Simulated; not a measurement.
# CO on Pd (Palladium) (100), part 2 of 4

This session takes Pd (Palladium) and sets out to cut and relax a (100) slab, then find where and how strongly CO adsorbs.

DFT PBE, scalar-relativistic, plane waves, PAW. The steps go on from the part before.

## Step 4: CO put at a top (Pd) site

Contents of input.yaml:

```yaml
crystal:
  lattice:
    - [2.7876806225, 0.0, 0.0]
    - [0.0, 2.7876806225, 0.0]
    - [0.0, 0.0, 26.0635636158]
  atoms:
    - { symbol: Pd, position: [0.5, 0.5, 0.3261257795] }
    - { symbol: Pd, position: [0.0, 0.0, 0.4017558008] }
    - { symbol: Pd, position: [0.5, 0.5, 0.4767032194] }
    - { symbol: Pd, position: [0.0, 0.0, 0.551238409] }
    - { symbol: C, position: [0.0, 0.0, 0.6356474343] }
    - { symbol: O, position: [0.0, 0.0, 0.6797703339] }
basis:
  ecutwfc: 420
kpoints:
  mp_grid: { grid: [10, 10, 1] }
hamiltonian:
  xc: pbe
scf:
  occupations: { method: gaussian, width: 0.1 }
output:
  forces: true
  eigenvalues: true
  write_density: true
  write_potential: true
  elf: true
  volumetric_format: npy
relax:
  adjacent_minimum: "off"
  f_tol: 0.03
  max_steps: 70
  constraints: [{ sites: [0, 1] }]
efield:
  axis: 3
  dipole_correction: true
```

On the command line:

```console
> dft run input.yaml --threads 1 --pin off --max-ram 2560MiB --backend cpu --events-out ev --progress --plain --runs-dir out
```

What it wrote:

```text
Warning: RAYON_NUM_THREADS=1 ignored (pool sized by the plan → 1); use --threads N
Engine: dft, x86_64-unknown-linux-gnu
Pseudopotentials: kind: paw
Pseudopotential: Pd, paw, valence charge 18, recommended cutoff 420 eV (normal), Pd.paw
Pseudopotential: C, paw, valence charge 4, recommended cutoff 420 eV (normal), C.paw
Pseudopotential: O, paw, valence charge 6, recommended cutoff 420 eV (normal), O.paw
Functional definition: PBE
  parameter kappa = 0.804
  parameter beta = 0.06672455060314922
  exchange = pbe_x(kappa = kappa, mu = beta*pi^2/3)
  correlation = pbe_c(beta = beta)
Crystal: 6 atoms, lattice volume = 202.544 Å³
Basis set: ecut = 420 eV, 4027 PW (Γ), exchange–correlation on 40×40×360 points (8 copies of the dense FFT grid, shifted against one another)
Bands: 50, of which v1, the nominal top of the filled ones, is band 41 counted from 1 (40 counted from 0)
Symmetry: 8 space group operations
Space group: P4mm (ITA 99), of the structure as read, at distance tolerance 5.9e-5 Å
k-points: 21 of 100
Non-local potential: Pd, projectors of the file, l = 0: 2, l = 1: 2, l = 2: 2, l = 3: 1
Non-local potential: C, projectors of the file, l = 0: 2, l = 1: 2, l = 2: 1
Non-local potential: O, projectors of the file, l = 0: 2, l = 1: 2, l = 2: 1
PAW form: soft (Blöchl's): semilocal exchange-correlation on the pseudo side does not see the compensation charge
PAW one-centre angular grid: Pd, 590 points (default); XC on 64 Gauss nodes
PAW one-centre angular grid: C, 110 points (default); XC on 64 Gauss nodes
PAW one-centre angular grid: O, 110 points (default); XC on 64 Gauss nodes
Initial density: superposition of atomic densities (neutral atoms: chi_scale 0, normalization atom), corrected by the library's trained network
Initial wavefunctions: pseudopotential atomic-orbital guess
Functional: x = pbe(κ = 0.804, μ = 0.2195149727645171), c = pbe(β = 0.06672455060314922)
SCF iter   1: F=—  HF=-28707.012892 eV  |F-HF|=—  |Δ(HF+E_count)|=         —  Δρ=1.14e-2  dr2=1.81e0  ethr=1.77e-3  p=-0.017 e·Å  D=-1.55e-2 V/Å  ΔV_dip=0.40 eV  dr2_dipole=4.18e-1  V_vac-E_F(+/−)=5.39/4.98 eV  ⟨swp⟩=9.4  Hψ=4863  notcnv=0  defer=9
efield: sawtooth ramp at fractional position 0.9529 (placed from the atoms, in the widest stretch of the axis that holds none; the zero of the levels goes with the place), width 0.1000; the density the first Hamiltonian is built on has a dipole p = -0.017 e·Å; the dipole correction subtracts the counter field D = -1.55e-2 V/Å, which shifts the + side's vacuum level by +0.40 eV against the − side's; the planar-averaged density in the ramp window peaks in size at 2.7e-5 e/Å³
preconditioner: auto → LDOS  [metal: Δε(μ)=0.017 eV  Ē_g=8.091 eV  σ=0.100 eV  W_gap=0.09  n_scr=38 (ndim 8)  ℏωp=18.4 eV  f_vac=0.549  D(μ)=9.96/eV (n_scr^D=92)  β→1.0]
SCF iter   2: F=—  HF=-28706.995063 eV  |F-HF|=—  |Δ(HF+E_count)|=   1.78e-2  Δρ=5.20e-3  dr2=1.39e-1  ethr=1.77e-3  p=0.004 e·Å  D=3.75e-3 V/Å  ΔV_dip=-0.10 eV  dr2_dipole=4.44e-2  V_vac-E_F(+/−)=5.15/5.25 eV  ⟨swp⟩=2.0  Hψ=1272  notcnv=0  defer=60
SCF iter   3: F=—  HF=-28706.995225 eV  |F-HF|=—  |Δ(HF+E_count)|=   1.62e-4  Δρ=2.71e-3  dr2=8.13e-2  ethr=1.70e-4  p=-0.014 e·Å  D=-1.23e-2 V/Å  ΔV_dip=0.32 eV  dr2_dipole=1.96e-3  V_vac-E_F(+/−)=5.38/5.06 eV  ⟨swp⟩=2.0  Hψ=1536  notcnv=0  defer=66
SCF iter   4: F=—  HF=-28706.990175 eV  |F-HF|=—  |Δ(HF+E_count)|=   5.05e-3  Δρ=1.50e-3  dr2=7.51e-3  ethr=9.91e-5  p=-0.006 e·Å  D=-5.76e-3 V/Å  ΔV_dip=0.15 eV  dr2_dipole=1.23e-5  V_vac-E_F(+/−)=5.29/5.14 eV  ⟨swp⟩=2.0  Hψ=1395  notcnv=0  defer=66
SCF iter   5: F=—  HF=-28706.990259 eV  |F-HF|=—  |Δ(HF+E_count)|=   8.36e-5  Δρ=9.57e-4  dr2=4.28e-3  ethr=9.16e-6  p=-0.008 e·Å  D=-6.90e-3 V/Å  ΔV_dip=0.18 eV  dr2_dipole=9.07e-5  V_vac-E_F(+/−)=5.32/5.14 eV  ⟨swp⟩=2.0  Hψ=1297  notcnv=0  defer=53
SCF iter   6: F=—  HF=-28706.990457 eV  |F-HF|=—  |Δ(HF+E_count)|=   1.98e-4  Δρ=5.47e-4  dr2=1.74e-3  ethr=5.22e-6  p=-0.007 e·Å  D=-6.50e-3 V/Å  ΔV_dip=0.17 eV  dr2_dipole=4.04e-6  V_vac-E_F(+/−)=5.30/5.13 eV  ⟨swp⟩=1.5  Hψ=1150  notcnv=0  defer=53
SCF iter   7: F=—  HF=-28706.990362 eV  |F-HF|=—  |Δ(HF+E_count)|=   9.54e-5  Δρ=2.61e-4  dr2=2.44e-4  ethr=2.13e-6  p=-0.008 e·Å  D=-6.83e-3 V/Å  ΔV_dip=0.18 eV  dr2_dipole=2.44e-5  V_vac-E_F(+/−)=5.32/5.14 eV  ⟨swp⟩=1.7  Hψ=1153  notcnv=0  defer=53
SCF iter   8: F=—  HF=-28706.990413 eV  |F-HF|=—  |Δ(HF+E_count)|=   5.07e-5  Δρ=8.73e-5  dr2=2.63e-5  ethr=2.97e-7  p=-0.007 e·Å  D=-6.45e-3 V/Å  ΔV_dip=0.17 eV  dr2_dipole=5.26e-7  V_vac-E_F(+/−)=5.31/5.14 eV  ⟨swp⟩=1.9  Hψ=1337  notcnv=0  defer=54
SCF iter   9: F=-28706.990420 eV  HF=-28706.990425 eV  |F-HF|=4.96e-6  |Δ(HF+E_count)|=   1.24e-5  Δρ=4.58e-5  dr2=8.57e-6  ethr=2.74e-8  p=-0.007 e·Å  D=-6.56e-3 V/Å  ΔV_dip=0.17 eV  dr2_dipole=4.15e-8  V_vac-E_F(+/−)=5.31/5.14 eV  ⟨swp⟩=21.5  Hψ=9592  notcnv=0
SCF 1 converged in 9 iterations: F = -28706.990420 eV  dr2 = 8.57e-6
relax step   1: F+E_penalty+E_count = -28706.99042004 eV  Δ(F+E_penalty+E_count) = +0.000e0 eV  max|allowed force component| = 2.111e0 eV/Å  Δτ_max = 0.0000 Å  (9 SCF iters, dr2 threshold 2.25e-5 eV, accepted)
[... from here on, the SCF cycles and remarks between the steps are left out ...]
relax step   2: F+E_penalty+E_count = -28707.33292192 eV  Δ(F+E_penalty+E_count) = -3.425e-1 eV  max|allowed force component| = 1.685e0 eV/Å  Δτ_max = 0.1381 Å  (7 SCF iters, dr2 threshold 1.00e-4 eV, accepted)
relax step   3: F+E_penalty+E_count = -28706.83408795 eV  Δ(F+E_penalty+E_count) = +4.988e-1 eV  max|allowed force component| = 6.851e0 eV/Å  Δτ_max = 0.1945 Å  (8 SCF iters, dr2 threshold 1.00e-4 eV, rejected (line search))
relax step   4: F+E_penalty+E_count = -28707.41568398 eV  Δ(F+E_penalty+E_count) = -8.276e-2 eV  max|allowed force component| = 1.797e0 eV/Å  Δτ_max = 0.0973 Å  (13 SCF iters, accepted)
relax step   5: F+E_penalty+E_count = -28707.44448623 eV  Δ(F+E_penalty+E_count) = -2.880e-2 eV  max|allowed force component| = 3.574e-1 eV/Å  Δτ_max = 0.0605 Å  (6 SCF iters, dr2 threshold 1.00e-4 eV, accepted)
relax step   6: F+E_penalty+E_count = -28707.44586154 eV  Δ(F+E_penalty+E_count) = -1.375e-3 eV  max|allowed force component| = 3.021e-3 eV/Å  Δτ_max = 0.0169 Å  (9 SCF iters, dr2 threshold 7.98e-6 eV, accepted)
relax step   7: F+E_penalty+E_count = -28707.44586154 eV  Δ(F+E_penalty+E_count) = -4.773e-9 eV  max|allowed force component| = 3.021e-3 eV/Å  Δτ_max = 0.0000 Å  (3 SCF iters, accepted)
WARN: The output density's exchange-correlation potential varies sharply where the density is thin. Do not read a vacuum level from v_tot or v_xc, or from such a field of the output density. On a cell that repeats whose density bears no net charge and no dipole along the vacuum's axis use v_es (v_loc + v_h of the components); under efield.dipole_correction with no amplitude use v_es + v_field, which holds any external_charges[].barrier, or the levels of the report's work_function block, which leave it out; under a non-zero efield.amplitude the vacuum is tilted and has no level; on a cell that repeats and bears such a dipole with no correction it is tilted too, and efield.dipole_correction with no amplitude gives each side of its ramp a level where efield: is served; in a cell that repeats whose density bears a net charge (total_charge, or a fill off its count) it is curved and has none; of a slab under crystal.periodic whose density bears no net charge use v_es, which has a level on each side, short of where the two are joined; of another it falls or rises all the way out and has none; of a slab beside external_charges read slab_vacuum_level instead, which it has where they leave it neutral. The grid or the basis barely resolves most such structure, and the values can differ between equally converged runs; as a rule a tighter scf.convergence.dr2_threshold does not remove it. Where the density itself ripples (under the LDA too) a higher basis.ecutwfc lessens it. The files hold the spikes' plane waves up to the density's cutoff. Files: v_tot_of_output_density and the like, and their columns of v_z.tsv (output.write_potential); v_xc_of_output_density and the like, and their columns of v_comp_z.tsv (output.write_potential_components). Measured: with its Gaussian average of σ = 0.25 Å subtracted twice, the exchange-correlation potential is over 0.1 eV at 3 of the grid points where the equally averaged density (valence and model cores) is under 1e-3 e/Å³, and 0.198 eV at the most among them, at an averaged density of 5.0e-8 e/Å³. See output.write_potential in the manual, Limitations
SCF converged after 3 iterations
Free energy (F): -28707.445862 eV
Harris-Foulkes:  -28707.445862 eV  (|F-HF|=1.30e-8)
Internal energy: -28707.404143 eV  (E = F + TS)
E sigma→0 (E₀):  -28707.425002 eV
Entropy (-TS):   -0.041718 eV (-6.953 meV/atom)
Fermi energy:    2.962484 eV
Dipole field:    D = -0.026060 V/Å  (p = -0.029169 e·Å, saw-weighted, corrected)
Work function:   Φ+ = 5.8194 eV   Φ− = 5.1402 eV
Levels:          The Fermi level and band energies are counted from a zero that moves with the ramp; work functions are not
--- Per-component energies (eV) ---
  E_band       = -1824.247670
  E_kinetic    = 2309.457004
  E_local      = -143095.371686  (includes V_loc(G=0)·N_el)
  E_nonlocal   = 946.148816
  E_hartree    = 70185.054264
  E_xc         = -791.026107
  E_vxc        = -992.484084  (∫ρ·V_xc dr)
  E_paw        = -15258.177852  (= ΣΔE_a)
  E_vpaw       = -1360.105790  (= ΣTr[D̂ρ^β])
  E_aug_tail   = 0.003261  (compensation charges beyond the density's cutoff)
  E_efield     = 0.000380  (sawtooth field / dipole correction)
  E_vefield    = -2.012789  (∫n·V_field dr)
  E_ewald      = 56996.507777
  E_smearing   = -0.041718  (= −TS)
  E_closure    = 0.000000  (closes the sum)
  Σ components = -28707.445862   (vs F -28707.445862, Δ=0.00e0)
--- Forces (eV/Å), atoms counted from 1 ---
  atom   1  Pd     0.00000000     0.00000000     0.08584064
  atom   2  Pd    -0.00000000     0.00000000    -0.08236673
  atom   3  Pd    -0.00000000    -0.00000000    -0.00302108
  atom   4  Pd    -0.00000000    -0.00000000    -0.00203239
  atom   5  C     -0.00000000    -0.00000000    -0.00035637
  atom   6  O      0.00000000    -0.00000000     0.00193671
  max |Σ_I F_I| component: 7.85e-7 eV/Å
--- Band table (eV; the first three rows and the last of 21) ---
  k-point 0: bands = ["-81.7615", "-80.9704", "-80.9234", "-80.5188", "-47.9155", "-47.1757", "-47.1757", "-46.7639", "-46.6167", "-46.6167", "-46.5541", "-46.5518", "-46.5518", "-46.2280", "-46.2280", "-46.1071", "-21.2521", "-7.4707", "-4.7058", "-3.1596", "-2.6826", "-2.6826", "-2.0523", "-1.8209", "-1.6073", "-1.3083", "-1.1725", "-0.5016", "0.1243", "0.3649", "0.3649", "0.9730", "0.9730", "1.2929", "1.6453", "1.8603", "2.0279", "2.0279", "2.1476", "2.5726", "2.6720", "2.9396", "2.9723", "2.9723", "5.1110", "7.2935", "7.2935", "8.1286", "8.3540", "9.1437"]
[... 3 lines left out ...]
--- Relaxed structure (7 steps of the walk, 6 accepted, 0 SCFs on fresh bases) ---
  F+E_penalty+E_count = -28707.44586154 eV   max|allowed force component| = 3.021e-3 eV/Å
  atoms:
    - { symbol: Pd, position: [0.5, 0.5, 0.32612577950000005] }
    - { symbol: Pd, position: [0.0, 0.0, 0.40175580080000006] }
    - { symbol: Pd, position: [0.5, 0.5, 0.47774770264453775] }
    - { symbol: Pd, position: [1.0281741316542664e-17, 0.0, 0.5568985547589811] }
    - { symbol: C, position: [-1.2614131601223225e-17, 0.0, 0.6287032969902027] }
    - { symbol: O, position: [-1.2642374913384775e-17, 0.0, 0.6728106485173004] }
```

Wall time 2 min (1 thread of Intel Xeon Platinum 8488C (Sapphire Rapids), shared host); peak memory 0.55 GiB.

Relaxation path:

| step | energy from step 1 (eV/cell) | largest force component (eV/Å) |
| --- | --- | --- |
| 1 | 0.0000 | 2.1109 |
| 2 | -0.3425 | 1.6849 |
| 3 | 0.1563 | 6.8514 |
| 4 | -0.4253 | 1.7970 |
| 5 | -0.4541 | 0.3574 |
| 6 | -0.4554 | 0.0030 |
| 7 | -0.4554 | 0.0030 |

Step 1 is the start. Step 3 was tried and not accepted.

Read from this run: work function 5.82 eV (top face), 5.14 eV (bottom face); dipole along +c -0.029 e·Å per cell.

Plane-averaged electrostatic potential energy of an electron across the slab, counted from the Fermi level:

(z (Å), V (eV)): (2.61, 5.14), (2.90, 5.14), (3.48, 5.14), (3.76, 5.14), (4.34, 5.14), (4.63, 5.14), (5.21, 5.13), (5.50, 5.13), (6.08, 5.07), (6.37, 4.99), (6.95, 4.45), (7.24, 3.62), (7.82, -3.41), (8.11, -9.84), (8.69, -13.44), (8.98, -8.14), (9.56, -0.86), (9.85, -5.30), (10.14, -11.22), (10.72, -12.81), (11.00, -7.26), (11.58, -1.35), (11.87, -6.30), (12.45, -14.89), (12.74, -12.06), (13.32, -1.18), (13.61, -1.03), (14.19, -11.74), (14.48, -15.05), (15.06, -7.01), (15.35, -1.02), (15.93, -2.05), (16.22, -7.36), (16.51, -8.24), (17.09, -2.71), (17.38, -4.57), (17.95, 0.08), (18.24, 4.36), (18.82, 5.69), (19.11, 5.78), (19.69, 5.82), (19.98, 5.82), (20.56, 5.82), (20.85, 5.82), (21.43, 5.82), (21.72, 5.82), (22.30, 5.82), (22.59, 5.82), (23.17, 5.82), (23.46, 5.82)

Density in a lattice plane of the grid's cell (edges 2.79 and 26.06 Å, at 0.000 of the third edge), which holds Pd and C and O.

Ten even steps from ' ' (0.00 e/Å³) to '@' (13.70 e/Å³):
```
            
            
            
            
            
            
::..      ..
            
@@++      ++
            
            
@@**      **
            
            
            
            
            
            
            
            
```
Columns run along the first of these edges and rows up along the second, over one cell in 6 and 20 even steps from the bottom left corner. Atoms in the plane (fractional): Pd at (0.00, 0.40), Pd at (0.00, 0.56), C at (1.00, 0.63), O at (1.00, 0.67).

ELF in the same plane.

Values, 12 rows by 6 columns:
```
0.00 0.00 0.00 0.00 0.00 0.00
0.00 0.00 0.00 0.00 0.00 0.00
0.03 0.02 0.00 0.00 0.00 0.02
0.33 0.74 0.52 0.02 0.52 0.74
0.38 0.37 0.23 0.16 0.23 0.37
0.18 0.20 0.21 0.22 0.21 0.20
0.47 0.51 0.26 0.20 0.26 0.51
0.17 0.17 0.19 0.20 0.19 0.17
0.03 0.03 0.04 0.04 0.04 0.03
0.00 0.00 0.00 0.00 0.00 0.00
0.00 0.00 0.00 0.00 0.00 0.00
0.00 0.00 0.00 0.00 0.00 0.00
```
Columns run along the first of these edges and rows up along the second, over one cell in 6 and 12 even steps from the bottom left corner. Atoms in the plane (fractional): Pd at (0.00, 0.40), Pd at (0.00, 0.56), C at (1.00, 0.63), O at (1.00, 0.67).

Both are smooth fields of the valence electrons: close to the nuclei they are not physical.

The highest ELF values outside the cores: 0.91 beside O, off the lines to its neighbours, 0.6 Å from O; 0.91 in the shell around C, 0.5 Å from C; 0.85 on the C–O line, 0.5 Å from C.

(Continued in part 3 of 4.)
